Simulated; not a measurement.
# NbC: stress in a strained cell, part 2 of 2

Aim: deform NbC (equal xx and yy strain of -1 %) and compute stress, forces and field gradients with LAPW, PAW and all-electron datasets made for the crystal.

DFT PBEsol; a database cell (COD). «Crystal datasets» are all-electron PAW datasets made for this crystal. Earlier steps stand in the parts before.

## (4) PAW on the default files

Contents of input.yaml:

```yaml
crystal:
  lattice:
    - [0.0, 2.178, 2.2]
    - [2.178, 0.0, 2.2]
    - [2.178, 2.178, 0.0]
  atoms:
    - { symbol: Nb, position: [0.0, 0.0, 0.0] }
    - { symbol: C, position: [0.5, 0.5, 0.5] }
kpoints:
  mp_grid: { grid: [14, 14, 14] }
scf:
  occupations: { method: fermi_dirac, width: 0.08 }
hamiltonian:
  xc: pbesol
  pseudopotentials: { kind: paw }
output:
  forces: true
  stress: true
  eigenvalues: true
  efg: { contact_densities: true }
```

Launch:

```console
> dft run input.yaml --threads 1 --pin off --max-ram 3072MiB --backend cpu --events-out ev --progress --plain --runs-dir out
```

The log of the run:

```text
Nb: output.efg is read without spin–orbit coupling, which moves field gradients at and beside such atoms by some per cent and up to a factor of two; PAW files take it under magnetization.noncollinear and magnetization.spin_orbit
Engine: dft
Pseudopotentials: kind: paw
Pseudopotential: Nb, paw, valence charge 13, recommended cutoff 420 eV (normal)
Pseudopotential: C, paw, valence charge 4, recommended cutoff 420 eV (normal)
Functional definition: PBEsol
  exchange = pbesol_x
  correlation = pbesol_c
Crystal: 2 atoms, lattice volume = 20.872 Å³
Basis set: ecut = 420 eV, 411 PW (Γ), exchange–correlation on 48×48×48 points (8 copies of the dense FFT grid, shifted against one another)
Bands: 13, of which v1, the nominal top of the filled ones, is band 9 counted from 1 (8 counted from 0)
Symmetry: 16 space group operations
Space group: I4/mmm (ITA 139), of the structure as read, at distance tolerance 2.8e-5 Å
k-points: 244 of 2744
Non-local potential: Nb, projectors of the file, l = 0: 3, l = 1: 2, l = 2: 2, l = 3: 1
Non-local potential: C, projectors of the file, l = 0: 2, l = 1: 2, l = 2: 1
PAW form: soft (Blöchl's): semilocal exchange-correlation on the pseudo side does not see the compensation charge
PAW frozen core: Nb, regenerated for the run's functional, and the local potential with it (the file was generated under x = pbe(κ = 0.804, μ = 0.2195149727645171), c = pbe(β = 0.06672455060314922))
PAW frozen core: C, regenerated for the run's functional, and the local potential with it (the file was generated under x = pbe(κ = 0.804, μ = 0.2195149727645171), c = pbe(β = 0.06672455060314922))
PAW one-centre angular grid: Nb, 590 points (default); XC on 64 Gauss nodes
PAW one-centre angular grid: C, 110 points (default); XC on 64 Gauss nodes
Initial density: superposition of atomic densities (neutral atoms: chi_scale 0, normalization atom), corrected by the library's trained network
Initial wavefunctions: pseudopotential atomic-orbital guess
Functional: x = pbesol(κ = 0.804, μ = 0.12345679012345678), c = pbesol(β = 0.046)
SCF iter   1: F=—  HF=-4743.326441 eV  |F-HF|=—  |Δ(HF+E_count)|=         —  Δρ=6.68e-3  dr2=9.29e-3  ethr=1.77e-3  ⟨swp⟩=5.0  Hψ=37860  notcnv=0  defer=40
automatic band count: the SCF goes on with 17 bands, as 13 were too few: the levels above may hold too much charge
preconditioner: auto → none  [metal: Δε(μ)=0.031 eV  Ē_g=14.690 eV  σ=0.080 eV  W_gap=0.09  n_scr=8 (ndim 8)  ℏωp=24.4 eV  f_vac=0.000  D(μ)=0.63/eV (n_scr^D=0)  sad-step TF]
SCF iter   2: F=—  HF=-4743.324962 eV  |F-HF|=—  |Δ(HF+E_count)|=   1.48e-3  Δρ=4.45e-3  dr2=4.48e-3  ethr=5.46e-5  ⟨swp⟩=1.0  Hψ=6100  notcnv=0  defer=51
SCF iter   3: F=—  HF=-4743.323861 eV  |F-HF|=—  |Δ(HF+E_count)|=   1.10e-3  Δρ=5.28e-4  dr2=3.95e-5  ethr=2.63e-5  ⟨swp⟩=1.9  Hψ=4115  notcnv=0  defer=52
SCF iter   4: F=—  HF=-4743.323848 eV  |F-HF|=—  |Δ(HF+E_count)|=   1.35e-5  Δρ=1.01e-4  dr2=1.45e-6  ethr=2.32e-7  ⟨swp⟩=2.6  Hψ=5593  notcnv=0  defer=52
iter 5 did not close the SCF: its close was put off for the readings that it lacked (scf_convergence_deferred on its scf_iter line)
SCF iter   5: F=-4743.323848 eV  HF=-4743.323848 eV  |F-HF|=1.12e-8  |Δ(HF+E_count)|=   1.30e-7  Δρ=1.13e-5  dr2=1.80e-8  ethr=8.50e-9  ⟨swp⟩=1.7  Hψ=3958  notcnv=0  defer=52
SCF iter   6: F=-4743.323848 eV  HF=-4743.323848 eV  |F-HF|=4.18e-11  |Δ(HF+E_count)|=   5.90e-9  Δρ=1.27e-6  dr2=1.33e-10  ethr=1.06e-10  ⟨swp⟩=4.6  Hψ=15867  notcnv=0
SCF 1 converged in 6 iterations: F = -4743.323848 eV  dr2 = 1.33e-10
SCF converged after 6 iterations
Free energy (F): -4743.323848 eV
Harris-Foulkes:  -4743.323848 eV  (|F-HF|=4.18e-11)
Internal energy: -4743.310339 eV  (E = F + TS)
E sigma→0 (E₀):  -4743.317093 eV
Entropy (-TS):   -0.013509 eV (-6.754 meV/atom)
Fermi energy:    20.159154 eV
--- Per-component energies (eV) ---
  E_band       = -10.761640
  E_kinetic    = 489.950053
  E_local      = -659.673396  (includes V_loc(G=0)·N_el)
  E_nonlocal   = 146.075181
  E_hartree    = 201.744538
  E_xc         = -225.499626
  E_vxc        = -276.217229  (∫ρ·V_xc dr)
  E_paw        = -3112.197022  (= ΣΔE_a)
  E_vpaw       = -114.385166  (= ΣTr[D̂ρ^β])
  E_aug_tail   = 0.000008  (compensation charges beyond the density's cutoff)
  E_ewald      = -1583.919885
  E_core_change = 0.209809  (= ΣΔE_core)
  E_smearing   = -0.013509  (= −TS)
  E_closure    = 0.000000  (closes the sum)
  Σ components = -4743.323848   (vs F -4743.323848, Δ=0.00e0)
--- Forces (eV/Å), atoms counted from 1 ---
  atom   1  Nb     0.00000000     0.00000000     0.00000000
  atom   2  C     -0.00000000    -0.00000000    -0.00000000
  max |Σ_I F_I| component: 4.04e-30 eV/Å
--- Stress (GPa, compression-positive) ---
       21.899680       0.000000      -0.000000
        0.000000      21.899680      -0.000000
       -0.000000      -0.000000      14.514116
  P = ⅓ Tr σ = 19.4378 GPa (194.378 kbar)
--- PAW observables at the nuclei: V_zz in 10²¹ V/m², potentials from the cell's mean, atoms counted from 1 ---
  atom   1  Nb V_zz =    +1.983997   η = 0.0000   by run symmetry: allowed
            electrostatic potential = -6146.254858 V   contact ρ = 540034.513560 e/Å³
  atom   2  C  V_zz =    +0.158169   η = 0.0000   by run symmetry: allowed
            electrostatic potential = -427.961454 V   contact ρ = 862.208303 e/Å³
--- Band table (eV; the first three rows and the last of 244) ---
  k-point 0: bands = ["-35.3727", "-11.0668", "-11.0667", "-11.0667", "6.3595", "18.5855", "18.7042", "18.7042", "19.8059", "19.8750", "19.8750", "20.4633", "20.5886", "28.5473", "29.9762", "43.4859", "43.4859"]
  k-point 1: bands = ["-35.3655", "-11.1250", "-11.0724", "-11.0714", "6.5044", "18.0578", "18.3671", "18.4519", "19.1837", "19.2239", "20.2036", "21.6517", "21.7723", "28.7803", "30.3264", "42.3984", "42.8611"]
  k-point 2: bands = ["-35.3453", "-11.2852", "-11.0878", "-11.0846", "6.9197", "16.9653", "17.3727", "17.4368", "19.4018", "19.4385", "20.6624", "23.2535", "23.3938", "29.3485", "31.2654", "40.5201", "41.2153"]
  k-point 243: bands = ["-35.1801", "-12.0119", "-11.4235", "-11.4235", "7.6284", "15.5244", "16.2055", "18.8614", "18.8614", "22.3468", "23.7465", "23.7465", "27.3815", "31.1092", "32.7675", "38.7703", "38.7703"]
```

Wall time 6.7 s (1 thread of Intel Xeon Platinum 8488C (Sapphire Rapids), shared host); peak memory 0.46 GiB.

This run gives: pressure 19.44 GPa; no gap; Vzz Nb1 1.98 (η = 0.00), C2 0.16 (η = 0.00) (10²¹ V/m²).

## (5) Datasets made for this crystal

input.yaml: that of step 4 with these lines changed.

```diff
@@ -14,3 +14,3 @@
   xc: pbesol
-  pseudopotentials: { kind: paw }
+  pseudopotentials: { kind: all_electron, datasets: crystal }
 output:
```

Launch:

```console
> dft run input.yaml --threads 1 --pin off --max-ram 3072MiB --backend cpu --events-out ev --progress --plain --runs-dir out
```

The log of the run:

```text
hamiltonian.pseudopotentials.datasets: crystal makes datasets for this crystal and solves the spheres of its atoms anew in each pass: cutoff 340.0 eV, the density's 1360.0 eV; for an error of 0.50 meV an atom under PBE, 1.0 meV for the cell; an energy difference from a run of another recipe may be off by several times the error for the cell, under r2SCAN by more, where some 0.1 meV an atom stays at smaller errors; C in spheres of 0.958 Å, 4 of its electrons in bands; Nb in spheres of 1.217 Å, 13 of its electrons in bands
band count auto-derived: 15 (N_el = 17.0; filled up to band 9; 13 by the electrons, moments and atoms)
Nb: output.efg is read without spin–orbit coupling, which moves field gradients at and beside such atoms by some per cent and up to a factor of two; PAW files take it under magnetization.noncollinear and magnetization.spin_orbit
[... 2 set-up lines as earlier in the session ...]
Pseudopotential: Nb, paw, valence charge 13, recommended cutoff 340 eV (normal), Koelling and Harmon's equation, gaussian nucleus
Pseudopotential: C, paw, valence charge 4, recommended cutoff 340 eV (normal), Koelling and Harmon's equation, gaussian nucleus
[... 3 set-up lines as earlier in the session ...]
Crystal: 2 atoms, lattice volume = 20.872 Å³
Basis set: ecut = 340 eV, 307 PW (Γ), exchange–correlation on 40×40×40 points (8 copies of the dense FFT grid, shifted against one another)
Bands: 15, of which v1, the nominal top of the filled ones, is band 9 counted from 1 (8 counted from 0)
[... 2 set-up lines as earlier in the session ...]
k-points: 244 of 2744
Non-local potential: Nb, projectors of the file, l = 0: 2, l = 1: 2, l = 2: 1
Non-local potential: C, projectors of the file, l = 0: 1, l = 1: 1
[... 1 set-up line as earlier in the session ...]
PAW one-centre angular grid: Nb, 590 points (default); XC on its mesh's 1847 points in the sphere
PAW one-centre angular grid: C, 110 points (default); XC on its mesh's 1955 points in the sphere
Initial density: superposition of atomic densities (neutral atoms: chi_scale 0, normalization atom)
[... 2 set-up lines as earlier in the session ...]
iter 1 solved again at ethr=8.53e-2 eV; its pass at ethr=1.00e-1 eV (dr2=1.45e1 eV) is discarded
SCF iter   1: F=—  HF=-104926.085808 eV  |F-HF|=—  |Δ(HF+E_count)|=         —  Δρ=2.21e-1  dr2=1.39e1  ethr=8.53e-2  ⟨swp⟩=2.0  Hψ=19974  notcnv=0
preconditioner: auto → none  [metal: Δε(μ)=0.004 eV  Ē_g=22.882 eV  σ=0.080 eV  W_gap=0.01  n_scr=8 (ndim 8)  ℏωp=31.5 eV  f_vac=0.000  D(μ)=0.71/eV (n_scr^D=0)  sad-step TF]
iter 2 solved again at ethr=8.11e-3 eV; its pass at ethr=8.18e-2 eV (dr2=1.38e0 eV) is discarded
SCF iter   2: F=—  HF=-104923.043085 eV  |F-HF|=—  |Δ(HF+E_count)|=    3.04e0  Δρ=6.99e-2  dr2=1.37e0  ethr=8.11e-3  ⟨swp⟩=2.1  Hψ=14696  notcnv=0  defer=15
SCF iter   3: F=—  HF=-104922.744721 eV  |F-HF|=—  |Δ(HF+E_count)|=   2.98e-1  Δρ=4.16e-2  dr2=3.33e-1  ethr=8.04e-3  ⟨swp⟩=3.2  Hψ=9321  notcnv=0  defer=18
SCF iter   4: F=—  HF=-104922.710779 eV  |F-HF|=—  |Δ(HF+E_count)|=   3.39e-2  Δρ=1.26e-2  dr2=2.17e-2  ethr=1.96e-3  ⟨swp⟩=2.2  Hψ=7363  notcnv=0  defer=24
SCF iter   5: F=—  HF=-104922.706951 eV  |F-HF|=—  |Δ(HF+E_count)|=   3.83e-3  Δρ=2.93e-3  dr2=1.27e-3  ethr=1.27e-4  ⟨swp⟩=2.8  Hψ=9741  notcnv=0  defer=11
SCF iter   6: F=—  HF=-104922.707533 eV  |F-HF|=—  |Δ(HF+E_count)|=   5.82e-4  Δρ=7.72e-4  dr2=6.39e-5  ethr=7.49e-6  ⟨swp⟩=2.7  Hψ=8953  notcnv=0  defer=6
SCF iter   7: F=—  HF=-104922.707526 eV  |F-HF|=—  |Δ(HF+E_count)|=   6.57e-6  Δρ=1.74e-4  dr2=3.39e-6  ethr=3.76e-7  ⟨swp⟩=2.7  Hψ=6062  notcnv=0  defer=1
SCF iter   8: F=-104922.707526 eV  HF=-104922.707526 eV  |F-HF|=9.37e-9  |Δ(HF+E_count)|=   3.86e-7  Δρ=1.53e-5  dr2=2.53e-8  ethr=1.99e-8  ⟨swp⟩=2.9  Hψ=6328  notcnv=0
SCF 1 converged in 8 iterations: F = -104922.707527 eV  dr2 = 2.53e-8
  Residual-converged pass: ⟨swp⟩=3.4  Hψ=7925  notcnv=0  max |occ|·‖R‖ = 5.2e-6 eV (tolerance 5.3e-6 eV)  dr2=2.46e-8  dr2_onsite=3.10e-8  max |Δocc| = 8.8e-8
SCF converged after 8 iterations
Free energy (F): -104922.707527 eV
Harris-Foulkes:  -104922.707527 eV  (|F-HF|=9.37e-9)
Internal energy: -104922.694028 eV  (E = F + TS)
E sigma→0 (E₀):  -104922.700777 eV
Entropy (-TS):   -0.013499 eV (-6.749 meV/atom)
Past the cutoff: the bands carry plane waves up to 1.75 times it, of which those up to 1.5 times it add -0.000263 eV an atom, each by itself; the spheres take 0.000153 eV an atom off the energy for waves past 1.75 times it
By the cutoff:   a pressure is off by up to 0.007 GPa (1.2 times the spheres' own share and the shells' term, over an atom's volume, and 0.004 GPa: a bound that held against runs at twice the plane waves)
Past the cutoffs: a stress includes 0.0016 GPa for waves and charges beyond them, in addition to the slope of what the spheres take
In the spheres:  the bands' charges fall short by 5.5e-7 e at most (sound up to 1e-3)
Fermi energy:    22.103920 eV
--- Per-component energies (eV) ---
  The terms above E_closure are by the made datasets' own strengths, without shells solved beside the bands.
--- Forces (eV/Å), atoms counted from 1 ---
  atom   1  Nb     0.00000000     0.00000000     0.00000000
  atom   2  C     -0.00000000    -0.00000000     0.00000000
  max |Σ_I F_I| component: 3.94e-30 eV/Å
--- Stress (GPa, compression-positive) ---
       21.838758       0.000000      -0.000000
        0.000000      21.838758      -0.000000
       -0.000000      -0.000000      14.459200
  P = ⅓ Tr σ = 19.3789 GPa (193.789 kbar)
--- PAW observables at the nuclei: V_zz in 10²¹ V/m², potentials from the cell's mean, atoms counted from 1 ---
  atom   1  Nb V_zz =    +2.042427   η = 0.0000   by run symmetry: allowed
            electrostatic potential = -6144.392285 V   contact ρ = 540089.357516 e/Å³
  atom   2  C  V_zz =    +0.159024   η = 0.0000   by run symmetry: allowed
            electrostatic potential = -427.165315 V   contact ρ = 862.356269 e/Å³
--- Band table (eV; the first three rows and the last of 244) ---
  k-point 0: bands = ["-33.4290", "-9.1186", "-9.1184", "-9.1184", "8.3043", "20.5297", "20.6485", "20.6485", "21.7497", "21.8187", "21.8187", "22.4054", "22.5306", "30.5082"]
  k-point 1: bands = ["-33.4218", "-9.1767", "-9.1242", "-9.1232", "8.4491", "20.0019", "20.3110", "20.3958", "21.1272", "21.1674", "22.1471", "23.5946", "23.7150", "30.7407"]
  k-point 2: bands = ["-33.4016", "-9.3371", "-9.1398", "-9.1364", "8.8643", "18.9095", "19.3165", "19.3806", "21.3460", "21.3828", "22.6058", "25.1968", "25.3368", "31.3079"]
  k-point 243: bands = ["-33.2367", "-10.0642", "-9.4754", "-9.4754", "9.5719", "17.4670", "18.1502", "20.8058", "20.8058", "24.2893", "25.6931", "25.6931", "29.3298", "33.0572"]
```

It took 20 s on 1 thread of Intel Xeon Platinum 8488C (Sapphire Rapids), shared host; peak memory 0.63 GiB.

Result: pressure 19.38 GPa; no gap; Vzz Nb1 2.04 (η = 0.00), C2 0.16 (η = 0.00) (10²¹ V/m²).

## (6) Side by side

Stress (GPa, compression positive):

```
          method     xx     yy     zz    yz    xz    xy
            LAPW  21.84  21.84  14.46  0.00  0.00  0.00
             PAW  21.90  21.90  14.51  0.00  0.00  0.00
crystal datasets  21.84  21.84  14.46  0.00  0.00  0.00
```

| method | pressure (GPa) | Vzz Nb1 (10²¹ V/m²) | Vzz C2 (10²¹ V/m²) | SCF cycles, all passes |
| --- | --- | --- | --- | --- |
| LAPW | 19.38 | – | – | 10 |
| PAW | 19.44 | 1.98 | 0.16 | 6 |
| crystal datasets | 19.38 | 2.04 | 0.16 | 8 |

## (7) Outcome

The summary covers parts 1 to 2.

```
                                 quantity                                              value
                                 pressure  LAPW 19.38, PAW 19.44, crystal datasets 19.38 GPa
largest shear or deviatoric stress (LAPW)                                           4.92 GPa
```

What this shows: The largest part of the stress beyond the pressure is 4.92 GPa in size, in the zz component; the atoms are carried along and not relaxed. No run of the undeformed cell stands beside it, so the pressure holds what the given cell had before the change. PAW: stress within 0.06 GPa of LAPW. Crystal datasets: stress within 0.01 GPa of LAPW.
